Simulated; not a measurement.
# GeH₂ (singlet): inputs that go wrong at distance Ge1–H3 = 3.443 Å

1 input is run for GeH₂ (singlet) as typed; the log has to tell whether the result can be used and what must change.

Program: an electronic-structure code, Gaussian basis. Level of theory: the settings change from run to run. These are calculated values, not measurements.

**1. The geometry**

The geometry derives from a PBE0/def2-TZVP stationary point (not a proven minimum). One bond is set to the value named and the two fragments are kept rigid. No spin-orbit coupling is included. The filled d shell of Ge counts as core when cores are frozen.

3 atoms, charge 0, spin multiplicity 1.

Atoms are counted from 1 here; the program's logs count them from 0.

Bond lengths: Ge1–H2 1.594 Å.

**2. Try 1**

Input file in.yaml:

```yaml
crystal:
  periodic: [false, false, false]
  atoms:
    - {symbol: Ge, position_ang: [0.000000, -0.047817, -0.017750]}
    - {symbol: H, position_ang: [0.000000, 1.073033, -1.151238]}
    - {symbol: H, position_ang: [0.000000, 2.373052, 2.430441]}
basis:
  gaussian: {orbitals: cc-pVDZ}
correlation: {active_space: {ras: {orbitals: [3, 0, 20], electrons: 3, max_holes: 2, max_particles: 2}, fixed_orbitals: true}}
accuracy: high
```

The run is started by

```
$ dft run in.yaml --threads 1 --pin off --events-out ev --progress --plain --max-ram 2393MiB
```

Output:

```text
Functional definition: HF
  name "HF"
  cite "Fock, Z. Phys. 61, 126 (1930) doi:10.1007/BF01340294"
  parent pbe
  exchange = exact_x
  correlation = 0
680 factors; integrals over basis functions are off by at most 4.4e-9 eV
mean field evaluation 1: about -56496.5756 eV, gradient 1.4e1 eV
mean field evaluation 2: about -56496.5821 eV, gradient 1.4e1 eV
mean field evaluation 4: about -56498.4992 eV, gradient 1.4e0 eV
mean field evaluation 8: about -56498.5199 eV, gradient 3.0e-4 eV
mean field evaluation 16: about -56484.4059 eV, gradient 1.5e1 eV
mean field evaluation 32: about -56493.5006 eV, gradient 4.1e0 eV
mean field -56498.51985509 eV, -2076.2823086023 hartree, gradient 2.0e-8 eV, S^2 0.000000; 3 other end points of the search recorded, 0 dependent functions left out
reference -56498.51985509 eV, -2076.2823086023 hartree; 17, 17 occupied and 20, 20 virtual orbitals, 680 factors
Error: 3 electrons in 23 orbitals form no window around the highest filled level of the reference
```

Wall time 0.81 s (1 thread of Intel Xeon Platinum 8488C, shared host).

Diagnosis: The run stopped with an error. The electron count of the restricted space is wrong. Fix: count the correlated electrons again.

**3. How the runs ended**

```
try         level                ended                                                cause    time
  1  CISD/cc-pVDZ  stopped by an error  the electron count of the restricted space is wrong  0.81 s
```

1 stopped by an error.
